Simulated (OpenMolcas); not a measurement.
# Tc²⁺ among point charges: CASSCF and CASPT2 levels and susceptibility, part 2 of 2

How does a field of 6 point charges split the states of Tc²⁺, and what χT follows?

OpenMolcas 26.06; ANO-RCC-VTZP, DKH2, active space 5 electrons in 5 orbitals (4d), orbitals: per spin and parity. Surroundings: 6 point charges of -1.7 e arranged as an octahedron (Oh), 2.23 Å from the ion.

## (7) CASPT2: IPEA 0.25, imaginary shift 0.1 (closed shells correlated: 4s 4p)

Input file a.inp:

```
>>> COPY JOB001 $Project.JobIph
&CASPT2
Multistate=1 1
Frozen=8 6
IPEA=0.25
Imaginary=0.1
MaxIter=60
WThr=0.0 0.3 0.05
PrWF=0.5
NoMix
>>> COPY JOB002 $Project.JobIph
&CASPT2
Multistate=24 1 2 3 4 5 6 7 8 9 10 11 12 13 14 15 16 17 18 19 20 21 22
23 24
NoMult
Frozen=8 6
IPEA=0.25
Imaginary=0.1
MaxIter=60
WThr=0.0 0.3 0.05
PrWF=0.5
NoMix
>>> COPY JOB003 $Project.JobIph
&CASPT2
Multistate=75 1 2 3 4 5 6 7 8 9 10 11 12 13 14 15 16 17 18 19 20 21 22
23 24 25 26 27 28 29 30 31 32 33 34 35 36 37 38 39 40 41 42 43 44 45 46
47 48 49 50 51 52 53 54 55 56 57 58 59 60 61 62 63 64 65 66 67 68 69 70
71 72 73 74 75
NoMult
Frozen=8 6
IPEA=0.25
Imaginary=0.1
MaxIter=60
WThr=0.0 0.3 0.05
PrWF=0.5
NoMix
```

Started as:

```bash
> OMP_NUM_THREADS=1 MOLCAS_MEM=1689 MOLCAS_PROJECT=a pymolcas a.inp > a.log
```

The program printed:

```text
Orbital specifications:
      -----------------------

      Symmetry species                           1   2
                                                ag  au
      Frozen orbitals                            8   6
      Inactive orbitals                          1   3
      Active orbitals                            5   0
      Secondary orbitals                        22  23
      Deleted orbitals                           0   0
      Number of basis functions                 36  32
Type of calculation                        SS-CASPT2
      Fock operator                              state-specific
      IPEA shift                                 0.25
      Real shift                                 0.00
      Imaginary shift                            0.10
      The input orbitals will be transformed to quasi-canonical
Reference energy:       -4286.6125437374
      E2 (Non-variational):      -0.3635620109
      Shift correction:          -0.0001983860
      E2 (Variational):          -0.3637603969
      Total energy:           -4286.9763041343
      Residual norm:              0.0000002853
      Reference weight:           0.93343
      Contributions to the CASPT2 correlation energy
      Active & Virtual Only:         -0.0647307307
      One Inactive Excited:          -0.1817878458
      Two Inactive Excited:          -0.1170434344
::    CASPT2 Root  1     Total energy:  -4286.97630413
Orbital specifications:
      -----------------------

      Symmetry species                           1   2
                                                ag  au
      Frozen orbitals                            8   6
      Inactive orbitals                          1   3
      Active orbitals                            5   0
      Secondary orbitals                        22  23
      Deleted orbitals                           0   0
      Number of basis functions                 36  32
Type of calculation                        SS-CASPT2
      Fock operator                              state-specific
      IPEA shift                                 0.25
      Real shift                                 0.00
      Imaginary shift                            0.10
      The input orbitals will be transformed to quasi-canonical
Reference energy:       -4286.5295870174
      E2 (Non-variational):      -0.3787841981
      Shift correction:          -0.0003103357
      E2 (Variational):          -0.3790945337
      Total energy:           -4286.9086815511
      Residual norm:              0.0000006139
      Reference weight:           0.92605
      Contributions to the CASPT2 correlation energy
      Active & Virtual Only:         -0.0787375247
      One Inactive Excited:          -0.1786505848
      Two Inactive Excited:          -0.1213960886
Reference energy:       -4286.5295870174
      E2 (Non-variational):      -0.3800057897
      Shift correction:          -0.0003279242
      E2 (Variational):          -0.3803337140
      Total energy:           -4286.9099207313
      Residual norm:              0.0000005785
      Reference weight:           0.92511
      Contributions to the CASPT2 correlation energy
      Active & Virtual Only:         -0.0794841940
      One Inactive Excited:          -0.1789382873
      Two Inactive Excited:          -0.1215833084
::    CASPT2 Root  1     Total energy:  -4286.90868155
::    CASPT2 Root  2     Total energy:  -4286.90992073
::    CASPT2 Root  3     Total energy:  -4286.90991709
::    CASPT2 Root  4     Total energy:  -4286.89790357
::    CASPT2 Root  5     Total energy:  -4286.89786886
::    CASPT2 Root  6     Total energy:  -4286.89739741
::    CASPT2 Root  7     Total energy:  -4286.88549854
::    CASPT2 Root  8     Total energy:  -4286.88525864
::    CASPT2 Root  9     Total energy:  -4286.88178676
::    CASPT2 Root 10     Total energy:  -4286.87929941
::    CASPT2 Root 11     Total energy:  -4286.87939619
::    CASPT2 Root 12     Total energy:  -4286.87904594
::    CASPT2 Root 13     Total energy:  -4286.86569299
::    CASPT2 Root 14     Total energy:  -4286.86594829
::    CASPT2 Root 15     Total energy:  -4286.84732671
::    CASPT2 Root 16     Total energy:  -4286.84717119
::    CASPT2 Root 17     Total energy:  -4286.84676508
::    CASPT2 Root 18     Total energy:  -4286.82075718
::    CASPT2 Root 19     Total energy:  -4286.82083546
::    CASPT2 Root 20     Total energy:  -4286.82044012
::    CASPT2 Root 21     Total energy:  -4286.81890859
::    CASPT2 Root 22     Total energy:  -4286.79749912
::    CASPT2 Root 23     Total energy:  -4286.79749841
::    CASPT2 Root 24     Total energy:  -4286.79739164
Orbital specifications:
      -----------------------

      Symmetry species                           1   2
                                                ag  au
      Frozen orbitals                            8   6
      Inactive orbitals                          1   3
      Active orbitals                            5   0
      Secondary orbitals                        22  23
      Deleted orbitals                           0   0
      Number of basis functions                 36  32
Type of calculation                        SS-CASPT2
      Fock operator                              state-specific
      IPEA shift                                 0.25
      Real shift                                 0.00
      Imaginary shift                            0.10
      The input orbitals will be transformed to quasi-canonical
Reference energy:       -4286.5009762790
      E2 (Non-variational):      -0.3859713807
      Shift correction:          -0.0003494728
      E2 (Variational):          -0.3863208535
      Total energy:           -4286.8872971325
      Residual norm:              0.0000000918
      Reference weight:           0.92218
      Contributions to the CASPT2 correlation energy
      Active & Virtual Only:         -0.0850157987
      One Inactive Excited:          -0.1785146737
      Two Inactive Excited:          -0.1224409083
Reference energy:       -4286.5009762789
      E2 (Non-variational):      -0.3852985956
      Shift correction:          -0.0003390241
      E2 (Variational):          -0.3856376198
      Total energy:           -4286.8866138987
      Residual norm:              0.0000001111
      Reference weight:           0.92288
      Contributions to the CASPT2 correlation energy
      Active & Virtual Only:         -0.0845388121
      One Inactive Excited:          -0.1784326500
      Two Inactive Excited:          -0.1223271334
::    CASPT2 Root  1     Total energy:  -4286.88729713
::    CASPT2 Root  2     Total energy:  -4286.88661390
::    CASPT2 Root  3     Total energy:  -4286.88661303
::    CASPT2 Root  4     Total energy:  -4286.86909937
::    CASPT2 Root  5     Total energy:  -4286.86265154
::    CASPT2 Root  6     Total energy:  -4286.86278542
::    CASPT2 Root  7     Total energy:  -4286.86278542
::    CASPT2 Root  8     Total energy:  -4286.86137545
::    CASPT2 Root  9     Total energy:  -4286.86118550
::    CASPT2 Root 10     Total energy:  -4286.86119166
::    CASPT2 Root 11     Total energy:  -4286.85730825
::    CASPT2 Root 12     Total energy:  -4286.85739998
::    CASPT2 Root 13     Total energy:  -4286.84057094
::    CASPT2 Root 14     Total energy:  -4286.84184819
::    CASPT2 Root 15     Total energy:  -4286.84150291
::    CASPT2 Root 16     Total energy:  -4286.83771483
::    CASPT2 Root 17     Total energy:  -4286.83725056
::    CASPT2 Root 18     Total energy:  -4286.83725315
::    CASPT2 Root 19     Total energy:  -4286.84232542
::    CASPT2 Root 20     Total energy:  -4286.84232134
::    CASPT2 Root 21     Total energy:  -4286.84247506
::    CASPT2 Root 22     Total energy:  -4286.82821893
::    CASPT2 Root 23     Total energy:  -4286.82821901
::    CASPT2 Root 24     Total energy:  -4286.82724306
::    CASPT2 Root 25     Total energy:  -4286.82339259
::    CASPT2 Root 26     Total energy:  -4286.81492421
::    CASPT2 Root 27     Total energy:  -4286.81492429
::    CASPT2 Root 28     Total energy:  -4286.81609951
::    CASPT2 Root 29     Total energy:  -4286.81691987
::    CASPT2 Root 30     Total energy:  -4286.81685847
```

Time for this run: 13 s (1 thread of Arm Neoverse V2, shared host).

SS-CASPT2: lowest energy less the reference's lowest, -0.3638 hartree; reference weights 0.906 to 0.933.

Spin-free states, with their symmetry labels:

```csv
state,degeneracy,E (cm-1),free-ion L (%)
6A1,1,0,S (100)
4T1,3,14660,G (63)
4T2,3,17247,G (83)
2T2,3,19635,I (40)
4E,2,19956,G (99)
4A1,1,20744,G (100)
4T2,3,21302,D (80)
2A2,1,23529,I (63)
4E,2,24248,D (99)
2T1,3,24924,I (69)
2T2,3,25251,I (64)
2E,2,26107,I (63)
4T1,3,28360,P (59)
2T1,3,29394,F (46)
2E,2,29548,D (50)
2A1,1,29790,I (99)
2T2,3,30485,I (56)
2T2,3,32572,G (47)
2A1,1,33560,G (95)
4T1,3,34156,F (84)
4A2,1,34544,F (100)
2E,2,34988,G (75)
2T1,3,35333,H (72)
2T2,3,35357,F (77)
```

With spin-orbit coupling:

```
E (cm-1)  Degeneracy  Label  2S+1               g
       0           2     Γ7     6  3.33 3.33 3.33
       0           4     Γ8     6                
   14230           2     Γ7     4  2.40 2.40 2.40
   14520           4     Γ8     4                
   14670           4     Γ8     4                
   14860           2     Γ6     4  2.87 2.87 2.87
   16800           2     Γ7     4  1.87 1.87 1.87
   17040           4     Γ8     4                
   17440           2     Γ6     4  3.70 3.70 3.70
   17480           4     Γ8     4                
   19220           2     Γ7     2  2.58 2.58 2.58
   19870           4     Γ8     4                
   19880           2     Γ7     4  2.20 2.20 2.20
   19970           2     Γ6     4  1.33 1.33 1.33
   20250           4     Γ8     2                
   20680           4     Γ8     4                
   20910           4     Γ8     4                
   20980           2     Γ6     4  2.34 2.34 2.34
   21680           4     Γ8     4                
   21830           2     Γ7     4  3.66 3.66 3.66
   24010           2     Γ7     2  3.01 3.01 3.01
   24150           2     Γ7     4  1.93 1.93 1.93
   24150           4     Γ8     4                
   24260           2     Γ6     4  1.53 1.53 1.53
```

Powder χT (cm³ K/mol): 4.36 at 2 K, 4.37 at 5 K, 4.37 at 10 K, 4.37 at 20 K, 4.37 at 50 K, 4.37 at 100 K, 4.37 at 150 K, 4.37 at 200 K, 4.37 at 250 K, 4.37 at 300 K.

A ligand-field fit to the states below 45000 cm-1 gives 10Dq = 8121 cm-1, B = 584 cm-1 and C = 2903 cm-1 (C/B = 4.97), with a deviation of 662 cm-1.

## (8) The methods side by side

A. CASSCF
B. SS-CASPT2, IPEA 0.25, imaginary shift 0.1 (closed shells correlated: 4s 4p)

```csv
method,ground state,first gap with spin-orbit (cm-1),χT at 300 K
A,6A1,0.1,4.38
B,6A1,0.3,4.37
```

## (9) Results

What follows sums up all 2 parts.

```
                 quantity                                                                        value
                   method  SS-CASPT2, IPEA 0.25, imaginary shift 0.1 (closed shells correlated: 4s 4p)
   spin-free ground state                                              6A1, 1-fold in its orbital part
             lowest level                                              2-fold Γ7, g = 3.33, 3.33, 3.33
               next level                                                                     0.3 cm⁻¹
              χT at 300 K                                                               4.37 cm³ K/mol
effective moment at 300 K                                                                      5.91 μB
```

Cost by method:

```csv
method,time of its own steps,time with the reference
A. CASSCF,24 s,24 s
"B. SS-CASPT2, IPEA 0.25, imaginary shift 0.1, +4s 4p",13 s,37 s
```

Times are of one thread on a shared host.

In words: The spin-free ground state (6A1) comes to 100 % from free-ion S terms and keeps the highest spin of the shell. χT at 300 K is 4.37, against 4.39 cm³ K/mol for the spin alone, as a half-filled shell (L = 0) has no orbital moment. An active space of the d shell alone favours high spin; real ions in strong fields can be low spin. A ligand-field fit to the states below 45000 cm-1 gives 10Dq = 8121 cm-1, B = 584 cm-1 and C = 2903 cm-1 (C/B = 4.97), with a deviation of 662 cm-1. CASPT2 does not keep the components of a term degenerate, and the means are used. The field of point charges can differ much from that of real complexes. With metal d orbitals alone active, the gaps between spin states are rough; where two lie within a few thousand cm-1, their order is open. Point charges carry no covalency, so the field is a model and not that of real ligands.
